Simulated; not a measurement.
# MgCd3Se4: properties of a relaxed candidate

This session takes a relaxed cell of MgCd3Se4 and sets out to compute bands, density of states and charges and fit an equation of state.

Computed with an electronic-structure code (DFT PBE, scalar-relativistic, plane waves, PAW, unless a step's input says otherwise).

1 further run of the same task is left out (set aside as unsound or not needed).

**1. Starting point**

Symmetry: Pm-3m, No. 221, cubic system. The conventional cell has a = 5.693 Å, b = 5.693 Å, c = 5.693 Å, α = 90.00°, β = 90.00°, γ = 90.00°. Mg (site symmetry m-3m) is surrounded by 6 Se at 2.85 Å. Cd (site symmetry 4/mmm) has 6 Se at 2.85 Å as nearest neighbours. Around Se (site symmetry 4/mmm) lie 2 Mg at 2.85 Å and 4 Cd at 2.85 Å. Se (site symmetry m-3m) is surrounded by 6 Cd at 2.85 Å.

Structure file:

```
Mg Cd Se
1.0
     5.69250    0.00000    0.00000
     0.00000    5.69250    0.00000
     0.00000    0.00000    5.69250
Mg Cd Se
1 3 4
Direct
  0.00000 0.00000 0.00000
  0.50000 0.00000 0.50000
  0.50000 0.50000 0.00000
  0.00000 0.50000 0.50000
  0.00000 0.50000 0.00000
  0.50000 0.50000 0.50000
  0.00000 0.00000 0.50000
  0.50000 0.00000 0.00000
```

It is the end of an earlier relaxation with the same method, from a generated guess; it is a trial structure. At a tolerance of 0.05 Å it has space group Pm-3m (No. 221); it has 23.06 Å³/atom, an uncorrected energy of -0.66 eV/atom over the elements.

**2. Static run: bands, density of states and charges**

Input file input.yaml:

```yaml
crystal:
  lattice:
    - [5.6925020383, 0.0, 0.0]
    - [0.0, 5.6925020383, 0.0]
    - [0.0, 0.0, 5.6925020383]
  atoms:
    - { symbol: Mg, position: [0.0, 0.0, 0.0] }
    - { symbol: Cd, position: [0.5, 0.0, 0.5] }
    - { symbol: Cd, position: [0.5, 0.5, 0.0] }
    - { symbol: Cd, position: [0.0, 0.5, 0.5] }
    - { symbol: Se, position: [0.0, 0.5, 0.0] }
    - { symbol: Se, position: [0.5, 0.5, 0.5] }
    - { symbol: Se, position: [0.0, 0.0, 0.5] }
    - { symbol: Se, position: [0.5, 0.0, 0.0] }
basis:
  ecutwfc: 420
kpoints:
  mp_grid: { grid: [8, 8, 8] }
  band_path:
    path:
      - [[0.0, 0.0, 0.0], [0.0, 0.5, 0.0], [0.5, 0.5, 0.0], [0.0, 0.0, 0.0], [0.5, 0.5, 0.5], [0.0, 0.5, 0.0]]
      - [[0.5, 0.5, 0.5], [0.5, 0.5, 0.0]]
    npoints: 14
hamiltonian:
  xc: pbe
scf:
  occupations: { method: gaussian, width: 0.1 }
  n_extra_bands: 20
output:
  forces: true
  stress: true
  eigenvalues: true
  populations: true
  dos: { projected: true, de: 0.02, nscf_kmesh: { grid: [10, 10, 10] } }
  bader: true
  write_density: true
  write_potential: true
  elf: true
  volumetric_format: npy
```

On the command line:

```sh
> dft run input.yaml --threads 1 --pin off --max-ram 2560MiB --backend cpu --events-out ev --progress --plain --runs-dir out
```

The program printed:

```text
Warning: RAYON_NUM_THREADS=1 ignored (pool sized by the plan → 1); use --threads N
scf.n_extra_bands = 20 over 67 filled bands (N_el = 134.0): the run solves 87 bands
Engine: dft, aarch64-unknown-linux-gnu
Pseudopotentials: kind: paw
Pseudopotential: Mg, paw, valence charge 10, recommended cutoff 420 eV (normal), Mg.paw
Pseudopotential: Cd, paw, valence charge 20, recommended cutoff 420 eV (normal), Cd.paw
Pseudopotential: Se, paw, valence charge 16, recommended cutoff 420 eV (normal), Se.paw
Functional definition: PBE
  parameter kappa = 0.804
  parameter beta = 0.06672455060314922
  exchange = pbe_x(kappa = kappa, mu = beta*pi^2/3)
  correlation = pbe_c(beta = beta)
Crystal: 8 atoms, lattice volume = 184.463 Å³
Basis set: ecut = 420 eV, 3695 PW (Γ), exchange–correlation on 80×80×80 points (8 copies of the dense FFT grid, shifted against one another)
Bands: 87, of which v1, the nominal top of the filled ones, is band 67 counted from 1 (66 counted from 0)
Symmetry: 48 space group operations
Space group: Pm-3m (ITA 221), of the structure as read, at distance tolerance 5.7e-5 Å
k-points: 35 of 512
Non-local potential: Mg, projectors of the file, l = 0: 3, l = 1: 2, l = 2: 1
Non-local potential: Cd, projectors of the file, l = 0: 3, l = 1: 2, l = 2: 2, l = 3: 1
Non-local potential: Se, projectors of the file, l = 0: 2, l = 1: 2, l = 2: 3, l = 3: 1
PAW form: soft (Blöchl's): semilocal exchange-correlation on the pseudo side does not see the compensation charge
PAW one-centre angular grid: Mg, 110 points (default); XC on 64 Gauss nodes
PAW one-centre angular grid: Cd, 590 points (default); XC on 64 Gauss nodes
PAW one-centre angular grid: Se, 590 points (default); XC on 64 Gauss nodes
Initial density: superposition of atomic densities (neutral atoms: chi_scale 0, normalization atom), corrected by the library's trained network
Initial wavefunctions: pseudopotential atomic-orbital guess
Functional: x = pbe(κ = 0.804, μ = 0.2195149727645171), c = pbe(β = 0.06672455060314922)
SCF iter   1: F=—  HF=-48568.762133 eV  |F-HF|=—  |Δ(HF+E_count)|=         —  Δρ=8.72e-4  dr2=2.23e-3  ethr=1.77e-3  ⟨swp⟩=5.5  Hψ=10638  notcnv=0  defer=141
preconditioner: auto → Kerker (q_TF=auto, 2.587 Å⁻¹)  [metal: Δε(μ)=0.034 eV  Ē_g=12.881 eV  σ=0.100 eV  W_gap=0.19  n_scr=56 (ndim 8)  ℏωp=21.5 eV  f_vac=0.024  D(μ)=1.01/eV (n_scr^D=0)]
SCF iter   2: F=—  HF=-48568.763390 eV  |F-HF|=—  |Δ(HF+E_count)|=   1.26e-3  Δρ=5.41e-4  dr2=1.13e-3  ethr=1.67e-6  ⟨swp⟩=2.1  Hψ=4609  notcnv=0  defer=179
SCF iter   3: F=—  HF=-48568.763481 eV  |F-HF|=—  |Δ(HF+E_count)|=   9.10e-5  Δρ=2.29e-4  dr2=2.62e-4  ethr=8.42e-7  ⟨swp⟩=2.0  Hψ=4202  notcnv=0  defer=179
SCF iter   4: F=—  HF=-48568.763454 eV  |F-HF|=—  |Δ(HF+E_count)|=   2.73e-5  Δρ=1.09e-4  dr2=9.00e-5  ethr=1.95e-7  ⟨swp⟩=2.0  Hψ=4416  notcnv=0  defer=179
SCF iter   5: F=—  HF=-48568.763212 eV  |F-HF|=—  |Δ(HF+E_count)|=   2.42e-4  Δρ=5.05e-5  dr2=1.74e-5  ethr=6.72e-8  ⟨swp⟩=2.0  Hψ=4426  notcnv=0  defer=179
SCF iter   6: F=—  HF=-48568.763205 eV  |F-HF|=—  |Δ(HF+E_count)|=   7.09e-6  Δρ=3.24e-5  dr2=3.75e-6  ethr=1.30e-8  ⟨swp⟩=2.0  Hψ=4427  notcnv=0  defer=179
SCF iter   7: F=—  HF=-48568.763204 eV  |F-HF|=—  |Δ(HF+E_count)|=   3.92e-7  Δρ=1.39e-5  dr2=5.82e-7  ethr=2.80e-9  ⟨swp⟩=2.0  Hψ=2950  notcnv=0  defer=179
SCF iter   8: F=-48568.763204 eV  HF=-48568.763204 eV  |F-HF|=2.03e-8  |Δ(HF+E_count)|=   5.02e-8  Δρ=4.21e-6  dr2=4.58e-8  ethr=7.46e-11  ⟨swp⟩=12.4  Hψ=22868  notcnv=0
SCF 1 converged in 8 iterations: F = -48568.763204 eV  dr2 = 4.58e-8
NSCF: frozen V_eff on 86 k-points
NSCF: frozen V_eff on 56 k-points
SCF converged after 8 iterations
Free energy (F): -48568.763204 eV
Harris-Foulkes:  -48568.763204 eV  (|F-HF|=2.03e-8)
Internal energy: -48568.758095 eV  (E = F + TS)
E sigma→0 (E₀):  -48568.760650 eV
Entropy (-TS):   -0.005110 eV (-0.639 meV/atom)
Fermi energy:    9.541869 eV
--- Per-component energies (eV) ---
  E_band       = -3137.158736
  E_kinetic    = 2065.096097
  E_local      = -20733.477613  (includes V_loc(G=0)·N_el)
  E_nonlocal   = -2186.113392
  E_hartree    = 9795.005310
  E_xc         = -976.213747
  E_vxc        = -1095.365517  (∫ρ·V_xc dr)
  E_paw        = -20190.106414  (= ΣΔE_a)
  E_vpaw       = -777.299034  (= ΣTr[D̂ρ^β])
  E_aug_tail   = -0.002039  (compensation charges beyond the density's cutoff)
  E_ewald      = -16342.946296
  E_smearing   = -0.005110  (= −TS)
  E_closure    = 0.000000  (closes the sum)
  Σ components = -48568.763204   (vs F -48568.763204, Δ=0.00e0)
--- Forces (eV/Å), atoms counted from 1 ---
  atom   1  Mg    -0.00000000     0.00000000     0.00000000
  atom   2  Cd     0.00000000    -0.00000000     0.00000000
  atom   3  Cd     0.00000000    -0.00000000     0.00000000
  atom   4  Cd     0.00000000    -0.00000000     0.00000000
  atom   5  Se    -0.00000000     0.00000000     0.00000000
  atom   6  Se     0.00000000     0.00000000     0.00000000
  atom   7  Se    -0.00000000     0.00000000     0.00000000
  atom   8  Se    -0.00000000     0.00000000     0.00000000
  max |Σ_I F_I| component: 1.54e-28 eV/Å
--- Stress (GPa, compression-positive) ---
       -0.032958      -0.000000       0.000000
       -0.000000      -0.032958       0.000000
        0.000000       0.000000      -0.032958
  P = ⅓ Tr σ = -0.0330 GPa (-0.330 kbar)
--- Band table (eV; the first three rows and the last of 35) ---
  k-point 0: bands = ["-92.4250", "-92.4250", "-92.4250", "-66.5082", "-53.4967", "-53.4967", "-53.4967", "-53.4965", "-53.4965", "-53.4965", "-53.4959", "-53.4959", "-53.4959", "-37.2276", "-37.2276", "-37.2242", "-37.2242", "-37.2242", "-37.1868", "-37.1868", "-37.1866", "-37.1833", "-37.1833", "-37.1833", "-37.1527", "-37.1527", "-37.1527", "-37.1523", "-37.1523", "-37.1523", "-37.1464", "-37.1462", "-37.1462", "-33.2614", "-33.2614", "-33.2614", "-3.4472", "-2.6620", "-2.5247", "-2.5247", "1.5151", "1.5151", "1.5151", "1.5997", "1.5997", "1.6496", "1.6667", "1.6667", "1.6667", "1.7875", "1.7875", "1.7875", "2.0654", "2.0654", "2.3202", "5.3377", "5.3377", "5.3377", "7.4134", "7.4134", "7.4134", "7.4647", "7.4647", "7.4647", "8.9288", "8.9288", "8.9288", "9.0963", "9.0963", "9.5663", "10.7426", "14.4953", "14.4953", "14.4953", "17.8125", "17.8125", "17.8125", "19.4384", "19.4384", "19.4384", "19.4771", "19.4771", "19.4771", "19.6701", "20.0331", "20.0331", "20.0331"]
  k-point 1: bands = ["-92.4250", "-92.4250", "-92.4250", "-66.5082", "-53.4967", "-53.4967", "-53.4967", "-53.4965", "-53.4965", "-53.4965", "-53.4959", "-53.4959", "-53.4959", "-37.2276", "-37.2276", "-37.2242", "-37.2242", "-37.2242", "-37.1868", "-37.1868", "-37.1866", "-37.1833", "-37.1833", "-37.1833", "-37.1527", "-37.1527", "-37.1527", "-37.1523", "-37.1523", "-37.1523", "-37.1464", "-37.1462", "-37.1462", "-33.2614", "-33.2614", "-33.2614", "-3.4087", "-2.6582", "-2.5414", "-2.5064", "1.5168", "1.5212", "1.5212", "1.5764", "1.5985", "1.6337", "1.6636", "1.6636", "1.6650", "1.7731", "1.7731", "1.7875", "1.9964", "2.0315", "2.2651", "5.4060", "5.4060", "5.4698", "7.1502", "7.2685", "7.3311", "7.3311", "7.4983", "7.4983", "8.3705", "8.8687", "8.8687", "9.3916", "9.5971", "10.1868", "11.1096", "14.5492", "14.6761", "14.6761", "17.4207", "17.7529", "17.7529", "18.1180", "19.0518", "19.1896", "19.2453", "19.2453", "19.2921", "19.7420", "19.7420", "19.8224", "19.8224"]
  k-point 2: bands = ["-92.4250", "-92.4250", "-92.4250", "-66.5082", "-53.4967", "-53.4967", "-53.4966", "-53.4965", "-53.4965", "-53.4965", "-53.4959", "-53.4959", "-53.4959", "-37.2276", "-37.2276", "-37.2242", "-37.2242", "-37.2242", "-37.1868", "-37.1868", "-37.1866", "-37.1833", "-37.1833", "-37.1833", "-37.1527", "-37.1527", "-37.1527", "-37.1524", "-37.1524", "-37.1523", "-37.1464", "-37.1462", "-37.1462", "-33.2614", "-33.2614", "-33.2613", "-3.2999", "-2.6807", "-2.5652", "-2.4606", "1.5182", "1.5212", "1.5394", "1.5394", "1.5679", "1.6099", "1.6557", "1.6557", "1.6608", "1.7355", "1.7355", "1.7876", "1.7927", "1.9617", "2.2028", "5.6020", "5.6020", "5.7794", "6.7691", "6.9394", "7.0603", "7.0603", "7.6482", "7.6482", "7.6770", "8.7003", "8.7003", "10.0970", "10.6509", "11.1431", "11.9565", "14.7066", "15.1800", "15.1800", "16.5079", "16.7630", "17.6787", "17.7162", "17.7162", "17.7947", "18.0943", "18.6484", "18.6484", "19.3039", "19.3039", "20.3236", "20.3236"]
  k-point 34: bands = ["-92.4250", "-92.4250", "-92.4250", "-66.5082", "-53.4968", "-53.4968", "-53.4968", "-53.4964", "-53.4963", "-53.4963", "-53.4963", "-53.4957", "-53.4957", "-37.2275", "-37.2275", "-37.2242", "-37.2242", "-37.2242", "-37.1866", "-37.1866", "-37.1866", "-37.1834", "-37.1833", "-37.1833", "-37.1526", "-37.1526", "-37.1526", "-37.1525", "-37.1525", "-37.1525", "-37.1463", "-37.1463", "-37.1463", "-33.2613", "-33.2613", "-33.2613", "-2.5392", "-2.4942", "-2.4942", "-2.4942", "1.3305", "1.3305", "1.3305", "1.3442", "1.3442", "1.3442", "1.4463", "1.5309", "1.5309", "1.5309", "1.6801", "1.6801", "1.7333", "1.7333", "1.7333", "4.3657", "4.3657", "4.3657", "5.1435", "8.6671", "8.6671", "9.4551", "9.4551", "9.4551", "9.5256", "9.5256", "9.5256", "12.5474", "12.6076", "12.6076", "12.6076", "14.8040", "14.8040", "14.8213", "14.8213", "14.8213", "14.9269", "14.9269", "14.9269", "15.6196", "15.6196", "15.6196", "16.8573", "20.2726", "20.2726", "20.2726", "20.9174"]
--- Löwdin populations: 8 sites ---
  site symbol       q [e]
     0     Mg      8.5978
     1     Cd     18.7842
     2     Cd     18.7842
     3     Cd     18.7842
     4     Se     17.1064
     5     Se     17.0357
     6     Se     17.1064
     7     Se     17.1064
  spilling = 0.005185 (of n_electrons = 134.000000)
--- Bader charges: 8 sites ---
  site symbol  charge [e]  shift [e]
     0     Mg      1.6259     0.0001
     1     Cd      0.7898     0.0002
     2     Cd      0.7898     0.0002
     3     Cd      0.7898     0.0002
     4     Se     -1.0667     0.0001
     5     Se     -0.7954     0.0002
     6     Se     -1.0667     0.0001
     7     Se     -1.0667     0.0001
  estimated error of the sums over rays = 4.0e-4 e
```

Wall time 2.3 min (1 thread of Arm Neoverse V2, shared host); peak memory 0.99 GiB.

Site by site:

```
atom  Löwdin electrons  Bader charge (e)  Bader volume (Å³)
 Mg1              8.60             +1.63                7.2
 Cd2             18.78             +0.79               18.6
 Cd3             18.78             +0.79               18.6
 Cd4             18.78             +0.79               18.6
 Se5             17.11             -1.07               31.3
 Se6             17.04             -0.80               27.5
 Se7             17.11             -1.07               31.3
 Se8             17.11             -1.07               31.3
```

The Löwdin counts miss 0.69 of the 134 electrons, which the atomic orbitals do not span, so they are no charges.

bands.tsv at the labelled points (eV, zero at the Fermi level; the bands nearest the Fermi level):

```tsv
point	band 64	band 65	band 66	band 67	band 68	band 69	band 70	band 71
Γ	-2.08	-0.61	-0.61	-0.61	-0.45	-0.45	0.02	1.20
X	-1.44	-1.44	-1.32	-1.32	2.48	2.65	3.02	3.41
M	-1.02	-0.17	-0.17	-0.17	3.67	3.79	3.79	4.03
Γ	-2.08	-0.61	-0.61	-0.61	-0.45	-0.45	0.02	1.20
R	-0.09	-0.02	-0.02	-0.02	3.01	3.07	3.07	3.07
X	-1.44	-1.44	-1.32	-1.32	2.48	2.65	3.02	3.41
R	-0.09	-0.02	-0.02	-0.02	3.01	3.07	3.07	3.07
M	-1.02	-0.17	-0.17	-0.17	3.67	3.79	3.79	4.03
```

Counts of states by energy window (eV from the Fermi level), total and by projection:

| from | to | total | Cd 5s | Cd 4d | Se 4p |
| --- | --- | --- | --- | --- | --- |
| -8 | -7 | 20.47 | 0.03 | 19.89 | 0.29 |
| -7 | -6 | 0.00 | 0.00 | 0.00 | 0.00 |
| -6 | -5 | 0.13 | 0.05 | 0.01 | 0.08 |
| -5 | -4 | 3.97 | 1.03 | 0.15 | 2.58 |
| -4 | -3 | 3.95 | 0.46 | 0.10 | 2.90 |
| -3 | -2 | 4.62 | 0.26 | 0.08 | 3.96 |
| -2 | -1 | 6.48 | 0.11 | 0.13 | 5.93 |
| -1 | 0 | 4.87 | 0.05 | 0.17 | 4.50 |
| 0 | 1 | 0.37 | 0.25 | 0.00 | 0.08 |
| 1 | 2 | 1.04 | 0.53 | 0.00 | 0.26 |
| 2 | 3 | 2.52 | 1.02 | 0.01 | 0.71 |
| 3 | 4 | 3.74 | 0.86 | 0.01 | 0.78 |
| 4 | 5 | 2.13 | 0.21 | 0.00 | 0.22 |
| 5 | 6 | 5.78 | 0.13 | 0.00 | 0.23 |

Below -8 eV lie 90 or so more states.

Density in a lattice plane of the grid's cell (edges 5.69 and 5.69 Å, at 0.000 of the third edge), which holds Mg and Cd and Se.

Values in e/Å³, 12 rows by 12 columns:
```
 6.50  1.19  0.10  0.17  0.49  2.20  7.75  2.20  0.49  0.17  0.10  1.19
 0.15  0.10  0.07  0.09  0.22  0.48  0.67  0.48  0.22  0.09  0.07  0.10
 0.22  0.17  0.09  0.07  0.11  0.20  0.26  0.20  0.11  0.07  0.09  0.17
 0.70  0.49  0.22  0.11  0.15  0.46  0.85  0.46  0.15  0.11  0.22  0.49
 7.55  2.20  0.48  0.20  0.46  4.05 10.00  4.05  0.46  0.20  0.48  2.20
41.41  7.75  0.67  0.26  0.85 10.00 24.52 10.00  0.85  0.26  0.67  7.75
 7.55  2.20  0.48  0.20  0.46  4.05 10.00  4.05  0.46  0.20  0.48  2.20
 0.70  0.49  0.22  0.11  0.15  0.46  0.85  0.46  0.15  0.11  0.22  0.49
 0.22  0.17  0.09  0.07  0.11  0.20  0.26  0.20  0.11  0.07  0.09  0.17
 0.15  0.10  0.07  0.09  0.22  0.48  0.67  0.48  0.22  0.09  0.07  0.10
 6.50  1.19  0.10  0.17  0.49  2.20  7.75  2.20  0.49  0.17  0.10  1.19
31.45  6.50  0.15  0.22  0.70  7.55 41.41  7.55  0.70  0.22  0.15  6.50
```
Columns run along the first of these edges and rows up along the second, over one cell in 12 and 12 even steps from the bottom left corner. Atoms in the plane (fractional): Mg at (0.00, 0.00), Cd at (0.50, 0.50), Se at (0.00, 0.50), Se at (0.50, 0.00).

ELF in the same plane.

Ten even steps from ' ' (0.04) to '@' (0.89):
```
------..  --##%%@@%%##==::==##%%@@%%##--  ..----
----..    --**%%%%%%%%######%%%%%%%%**--    ..--
          ..--++##%%%%%%%%%%%%%%##++--..        
::::::....  ..::==**##########**==::..  ....::::
%%%%##++::..    ..::----------::..    ..::++##%%
@@@@%%##++::..    ..............    ..::++##%%@@
@@@@%%%%##==::......::------::......::==##%%%%@@
####%%%%%%**::....::==++++++==::....::**%%%%%%##
::==**%%%%##--..::==++##%%##++==::..--##%%%%**==
  ::++%%%%##--..::==**%%@@%%**==::..--##%%%%++::
::==**%%%%##--..::==++##%%##++==::..--##%%%%**==
####%%%%%%**::....::==++++++==::....::**%%%%%%##
@@@@%%%%##==::......::------::......::==##%%%%@@
@@@@%%##++::..    ..............    ..::++##%%@@
%%%%##++::..    ..::----------::..    ..::++##%%
::::::....  ..::==**##########**==::..  ....::::
          ..--++##%%%%%%%%%%%%%%##++--..        
----..    --**%%%%%%%%######%%%%%%%%**--    ..--
------..  --##%%@@%%##==::==##%%@@%%##--  ..----
..::==..  --%%@@@@%%**::  ::**%%@@@@%%--  ..==::
```
Columns run along the first of these edges and rows up along the second, over one cell in 24 and 20 even steps from the bottom left corner. Atoms in the plane (fractional): Mg at (0.00, 0.00), Cd at (0.50, 0.50), Se at (0.00, 0.50), Se at (0.50, 0.00).

Both are smooth fields of the valence electrons: close to the nuclei they are not physical.

Maxima of ELF outside the ion cores: 0.83 on the Se–Mg line, 1.1 Å from Se; 0.80 in the shell around Se, 0.9 Å from Se.

**3. The cell scaled to 0.97 of its volume**

Input file input.yaml:

```yaml
crystal:
  lattice:
    - [5.6349980862, 0.0, 0.0]
    - [0.0, 5.6349980862, 0.0]
    - [0.0, 0.0, 5.6349980862]
  atoms:
    - { symbol: Mg, position: [0.0, 0.0, 0.0] }
    - { symbol: Cd, position: [0.5, 0.0, 0.5] }
    - { symbol: Cd, position: [0.5, 0.5, 0.0] }
    - { symbol: Cd, position: [0.0, 0.5, 0.5] }
    - { symbol: Se, position: [0.0, 0.5, 0.0] }
    - { symbol: Se, position: [0.5, 0.5, 0.5] }
    - { symbol: Se, position: [0.0, 0.0, 0.5] }
    - { symbol: Se, position: [0.5, 0.0, 0.0] }
basis:
  ecutwfc: 420
kpoints:
  mp_grid: { grid: [8, 8, 8] }
hamiltonian:
  xc: pbe
scf:
  occupations: { method: gaussian, width: 0.1 }
output:
  forces: true
  stress: true
  eigenvalues: true
```

On the command line:

```sh
> dft run input.yaml --threads 1 --pin off --max-ram 2560MiB --backend cpu --events-out ev --progress --plain --runs-dir out
```

The program printed (excerpt; [...] marks lines left out):

```text
Warning: RAYON_NUM_THREADS=1 ignored (pool sized by the plan → 1); use --threads N
[...]
Pseudopotentials: kind: paw
Pseudopotential: Mg, paw, valence charge 10, recommended cutoff 420 eV (normal), Mg.paw
Pseudopotential: Cd, paw, valence charge 20, recommended cutoff 420 eV (normal), Cd.paw
Pseudopotential: Se, paw, valence charge 16, recommended cutoff 420 eV (normal), Se.paw
Functional definition: PBE
[...]
Crystal: 8 atoms, lattice volume = 178.929 Å³
[...]
  atom   5  Se     0.00000000     0.00000000    -0.00000000
  atom   6  Se     0.00000000    -0.00000000     0.00000000
  atom   7  Se     0.00000000    -0.00000000     0.00000000
  atom   8  Se     0.00000000    -0.00000000     0.00000000
[...]
--- Stress (GPa, compression-positive) ---
        1.944845       0.000000       0.000000
        0.000000       1.944845       0.000000
        0.000000       0.000000       1.944845
  P = ⅓ Tr σ = 1.9448 GPa (19.448 kbar)
--- Band table (eV; the first three rows and the last of 35) ---
[...]
```

Run time: 24 s. Hardware: 1 thread of Arm Neoverse V2, shared host; peak memory 0.64 GiB.

(Continued in part 2 of 3.)
